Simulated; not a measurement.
# GaPNH (singlet): correlated methods under varied settings at distance Ga1–P2 = 3.506 Å

What do other methods and options give for GaPNH (singlet) at this geometry, and how long do they take?

The runs use an electronic-structure code, Gaussian basis; the settings change from run to run.

23 further runs of the same task are left out: 2 for a known fault of the program, 19 that didn't finish, 2 set aside as unsound or not needed.

**1. The geometry**

The geometry derives from a PBE0/def2-TZVP stationary point (not a proven minimum). One bond is set to the value named and the two fragments are kept rigid. No spin-orbit coupling is included. The filled d shell of Ga may be among the frozen orbitals whatever the setting's name suggests; the logs give the count.

4 atoms, charge 0, spin multiplicity 1.

Atoms are counted from 1 here; the program's logs count them from 0.

Bond lengths: Ga1–H4 1.712 Å, P2–N3 1.484 Å.

**2. BCCD(T)/cc-pVDZ**

Contents of in.yaml:

```yaml
crystal:
  periodic: [false, false, false]
  atoms:
    - {symbol: Ga, position_ang: [0.000015, -0.335518, 2.364938]}
    - {symbol: P, position_ang: [-0.000007, -0.532625, -1.135516]}
    - {symbol: N, position_ang: [0.000030, -0.171805, -2.574840]}
    - {symbol: H, position_ang: [-0.000037, 1.039947, 1.345418]}
basis:
  gaussian: {orbitals: cc-pVDZ}
magnetization: {spin_polarized: true, initial_magnetization: 0}
hamiltonian: {xc: {name: B3LYP}, pseudopotentials: {relativity: none}}
correlation: {method: bccd_t, electrons: outside_noble_gas}
```

On the command line:

```sh
> dft run in.yaml --threads 1 --pin off --events-out ev --progress --plain --max-ram 2393MiB
```

Output, shortened:

```text
Functional definition: B3LYP
  name "B3LYP"
  cite "Stephens, Devlin, Chabalowski & Frisch, J. Phys. Chem. 98, 11623 (1994) doi:10.1021/j100096a001"
  cite "Becke, Phys. Rev. A 38, 3098 (1988) doi:10.1103/PhysRevA.38.3098"
  cite "Lee, Yang & Parr, Phys. Rev. B 37, 785 (1988) doi:10.1103/PhysRevB.37.785"
  cite "Vosko, Wilk & Nusair, Can. J. Phys. 58, 1200 (1980) doi:10.1139/p80-159"
[...]
697 factors; integrals over basis functions are off by at most 1.0e-3 eV
[...]
mean field -63171.81396508 eV, -2321.5213438232 hartree, gradient 1.1e-6 eV, S^2 0.000000; 0 other end points of the search recorded, 0 dependent functions left out
20 core orbitals not correlated: weight in the atoms' cores, before any rotation towards them, 0.999 or more for the frozen orbitals, at most 0.000 for the correlated occupied ones
reference -63099.96559111 eV, -2318.8809647803 hartree; 7, 7 occupied and 37, 37 virtual orbitals, 697 factors
second order -9.93071828 eV of doubles, -0.34946503 eV of singles
cycle   1  -9.55130469 eV  change    7.2e-1 eV  update   1.5e-1
[...]
cycle  13  -10.31788061 eV  change    1.3e-5 eV  update   4.9e-6
perturbative correction -0.51126737 eV, -0.0187887292 hartree
Total energy: -63110.79473908 eV, -2319.2789286280 hartree
```

Wall time 4.1 s (1 thread of Intel Xeon 6975P-C, shared host).

From the report: ⟨S²⟩ of the determinant 0.000 (pure singlet: 0.00); correlation -10.8291 eV; largest double amplitude 0.12.

**3. CCSD on RHF/cc-pVDZ**

Contents of in.yaml:

```yaml
crystal:
  periodic: [false, false, false]
  atoms:
    - {symbol: Ga, position_ang: [0.000015, -0.335518, 2.364938]}
    - {symbol: P, position_ang: [-0.000007, -0.532625, -1.135516]}
    - {symbol: N, position_ang: [0.000030, -0.171805, -2.574840]}
    - {symbol: H, position_ang: [-0.000037, 1.039947, 1.345418]}
basis:
  gaussian: {orbitals: cc-pVDZ, point_charges: [{charge: 0.50, position_ang: [3.745, 0.811, 0.751]}]}
magnetization: {spin_polarized: false}
correlation: {method: ccsd, electrons: outside_noble_gas, diis_vectors: 1}
scf: {lower_state_search: full}
output: {forces: true}
```

The command is unchanged.

Output, shortened:

```text
Functional definition: HF
  name "HF"
  cite "Fock, Z. Phys. 61, 126 (1930) doi:10.1007/BF01340294"
  parent pbe
[...]
697 factors; integrals over basis functions are off by at most 1.0e-3 eV
[...]
mean field -63100.55424000 eV, -2318.9025972280 hartree, gradient 4.4e-6 eV, S^2 0.000000; 0 other end points of the search recorded, 0 dependent functions left out; unrestricted orbitals would lower it
20 core orbitals not correlated: weight in the atoms' cores, before any rotation towards them, 0.999 or more for the frozen orbitals, at most 0.000 for the correlated occupied ones
reference -63100.55424000 eV, -2318.9025972280 hartree; 7, 7 occupied and 37, 37 virtual orbitals, 697 factors
second order -9.35859304 eV of doubles, -0.00000000 eV of singles
cycle   1  -9.22994611 eV  change    1.3e-1 eV  update   1.3e-1
[...]
cycle  22  -9.94572007 eV  change   -1.2e-6 eV  update   2.6e-6
[...]
Total energy: -63110.49996006 eV, -2319.2680956990 hartree
Atom 0 at     0.000015    -0.335518     2.364938 Å, force    -0.095901     0.086435     0.017961 eV/Å
Atom 1 at    -0.000007    -0.532625    -1.135516 Å, force    -0.084227    -0.587561     1.707397 eV/Å
Atom 2 at     0.000030    -0.171805    -2.574840 Å, force     0.056668     0.500457    -1.861580 eV/Å
Atom 3 at    -0.000037     1.039947     1.345418 Å, force     0.100030    -0.050148     0.169553 eV/Å
Dipole moment:    -0.136450    -0.201176     0.586741 e Å
```

Run time: 2.4 s. Hardware: 1 thread of Intel Xeon 6975P-C, shared host.

From the report: correlation -9.9457 eV; T1 0.018; largest double amplitude 0.12.

**4. CCSD(T) on RHF/aug-cc-pVDZ**

Contents of in.yaml:

```yaml
crystal:
  periodic: [false, false, false]
  atoms:
    - {symbol: Ga, position_ang: [0.000015, -0.335518, 2.364938]}
    - {symbol: P, position_ang: [-0.000007, -0.532625, -1.135516]}
    - {symbol: N, position_ang: [0.000030, -0.171805, -2.574840]}
    - {symbol: H, position_ang: [-0.000037, 1.039947, 1.345418]}
basis:
  gaussian: {orbitals: aug-cc-pVDZ}
magnetization: {spin_polarized: false}
correlation: {method: ccsd_t, electrons: outside_noble_gas}
accuracy: high
scf: {lower_state_search: full}
```

The command is unchanged.

Output, shortened:

```text
Functional definition: HF
  name "HF"
  cite "Fock, Z. Phys. 61, 126 (1930) doi:10.1007/BF01340294"
  parent pbe
[...]
1827 factors; integrals over basis functions are off by at most 4.2e-9 eV
[...]
mean field -63100.88916641 eV, -2318.9149055468 hartree, gradient 2.5e-8 eV, S^2 0.000000; 0 other end points of the search recorded, 0 dependent functions left out; unrestricted orbitals would lower it
20 core orbitals not correlated: weight in the atoms' cores, before any rotation towards them, 0.999 or more for the frozen orbitals, at most 0.000 for the correlated occupied ones
reference -63100.88916641 eV, -2318.9149055468 hartree; 7, 7 occupied and 68, 68 virtual orbitals, 1827 factors
second order -9.76946889 eV of doubles, -0.00000000 eV of singles
cycle   1  -9.61910779 eV  change    1.5e-1 eV  update   1.4e-1
[...]
cycle  26  -10.33781268 eV  change  -4.3e-10 eV  update  7.5e-10
perturbative correction -0.52688742 eV, -0.0193627557 hartree
Total energy: -63111.75386652 eV, -2319.3141759112 hartree
```

Run time: 8 s. Hardware: 1 thread of Intel Xeon 6975P-C, shared host; peak memory 0.49 GiB.

From the report: correlation -10.8647 eV; T1 0.018; largest double amplitude 0.06.

**5. MP2 on RHF/cc-pVDZ**

in.yaml: that of step 4 with these lines changed.

```diff
@@ -8,6 +8,5 @@
 basis:
-  gaussian: {orbitals: aug-cc-pVDZ}
+  gaussian: {orbitals: cc-pVDZ}
 magnetization: {spin_polarized: false}
-correlation: {method: ccsd_t, electrons: outside_noble_gas}
-accuracy: high
-scf: {lower_state_search: full}
+correlation: {method: mp2, electrons: all}
+scf: {lower_state_search: light}
```

Same command.

Output:

```text
Functional definition: HF
  name "HF"
  cite "Fock, Z. Phys. 61, 126 (1930) doi:10.1007/BF01340294"
  parent pbe
  exchange = exact_x
  correlation = 0
697 factors; integrals over basis functions are off by at most 1.0e-3 eV
mean field evaluation 1: about -63097.0807 eV, gradient 3.5e1 eV
mean field evaluation 2: about -63097.1412 eV, gradient 3.5e1 eV
mean field evaluation 4: about -63100.5942 eV, gradient 2.7e0 eV
mean field evaluation 8: about -63100.6581 eV, gradient 9.6e-2 eV
mean field -63100.65825459 eV, -2318.9064196940 hartree, gradient 3.8e-6 eV, S^2 0.000000; 0 other end points of the search recorded, 0 dependent functions left out; unrestricted orbitals would lower it
mean field evaluation 16: about -63100.9388 eV, gradient 1.2e-1 eV
reference -63100.65825459 eV, -2318.9064196940 hartree; 27, 27 occupied and 37, 37 virtual orbitals, 697 factors
second order -10.25311384 eV of doubles, -0.00000000 eV of singles
Total energy: -63110.91136844 eV, -2319.2832146780 hartree
```

Wall time 0.96 s (1 thread of Intel Xeon 6975P-C, shared host).

**6. CCSDT(Q)/B/6-31G**

in.yaml: that of step 5 with these lines changed.

```diff
@@ -8,5 +8,6 @@
 basis:
-  gaussian: {orbitals: cc-pVDZ}
+  gaussian: {orbitals: 6-31G}
 magnetization: {spin_polarized: false}
-correlation: {method: mp2, electrons: all}
-scf: {lower_state_search: light}
+hamiltonian: {xc: {name: r2SCAN}}
+correlation: {method: ccsdt_q_b, electrons: outside_noble_gas}
+output: {forces: true}
```

Launched as before.

Output, shortened:

```text
Functional definition: r2SCAN
  name "r2SCAN"
  cite "Furness, Kaplan, Ning, Perdew & Sun, J. Phys. Chem. Lett. 11, 8208 (2020) doi:10.1021/acs.jpclett.0c02405"
  cite "Furness, Kaplan, Ning, Perdew & Sun, J. Phys. Chem. Lett. 11, 9248 (2020) doi:10.1021/acs.jpclett.0c03077"
  parent r2scan
[...]
966 factors; integrals over basis functions are off by at most 6.2e-8 eV
[...]
mean field -63156.66514244 eV, -2320.9646348596 hartree, gradient 2.6e-6 eV, S^2 0.000000; 0 other end points of the search recorded, 0 dependent functions left out
20 core orbitals not correlated, not the lowest: weight in the atoms' cores, before any rotation towards them, 0.996 or more for the frozen orbitals, at most 0.004 for the correlated occupied ones
reference -63089.19850469 eV, -2318.4852816525 hartree; 7, 7 occupied and 26, 26 virtual orbitals, 966 factors
second order -7.27982281 eV of doubles, -0.34919614 eV of singles
cycle   1  -6.43289520 eV  change     1.2e0 eV  update   1.6e-1
[...]
cycle  16  -7.47119000 eV  change    1.1e-7 eV  update   1.5e-6
perturbative correction -0.08635659 eV, -0.0031735460 hartree
[...]
Total energy: -63096.75605127 eV, -2318.7630163668 hartree
Atom 0 at     0.000015    -0.335518     2.364938 Å, force     0.000005    -0.170034     0.147911 eV/Å
Atom 1 at    -0.000007    -0.532625    -1.135516 Å, force    -0.000151    -1.608054     5.913539 eV/Å
Atom 2 at     0.000030    -0.171805    -2.574840 Å, force     0.000152     1.534262    -6.027910 eV/Å
Atom 3 at    -0.000037     1.039947     1.345418 Å, force    -0.000007     0.243827    -0.033540 eV/Å
Dipole moment:    -0.000011    -0.119098     0.538580 e Å
```

It took 73 s on 1 thread of Intel Xeon 6975P-C, shared host; peak memory 0.77 GiB.

From the report: correlation -7.5575 eV; T1 0.024; largest double amplitude 0.13. The orbitals are Kohn-Sham ones, so correlation energy and T1 don't compare with those on Hartree-Fock orbitals.

**7. The runs in one table**

```csv
level,correlated,functions,energy (eV),time
BCCD(T)/cc-pVDZ (on B3LYP orbitals),outside noble gas,64,-63110.7947,4.1 s
CCSD on RHF/cc-pVDZ (beside a point charge),outside noble gas,64,-63110.5000,2.4 s
CCSD(T) on RHF/aug-cc-pVDZ,outside noble gas,95,-63111.7539,8 s
MP2 on RHF/cc-pVDZ,all,64,-63110.9114,0.96 s
CCSDT(Q)/B/6-31G (on r2SCAN orbitals),outside noble gas,53,-63096.7561,73 s
```

**8. Results**

| quantity | value |
| --- | --- |
| runs | 5 |
| quickest | MP2 on RHF/cc-pVDZ, 0.96 s |
| slowest | CCSDT(Q)/B/6-31G (on r2SCAN orbitals), 73 s |

**Reading.** Total energies in different bases, with other cores or another treatment of relativity can't be set against each other. CCSDT(Q)/B/6-31G (on r2SCAN orbitals) took 76 times as long as MP2 on RHF/cc-pVDZ; the jobs differ in more than the method.
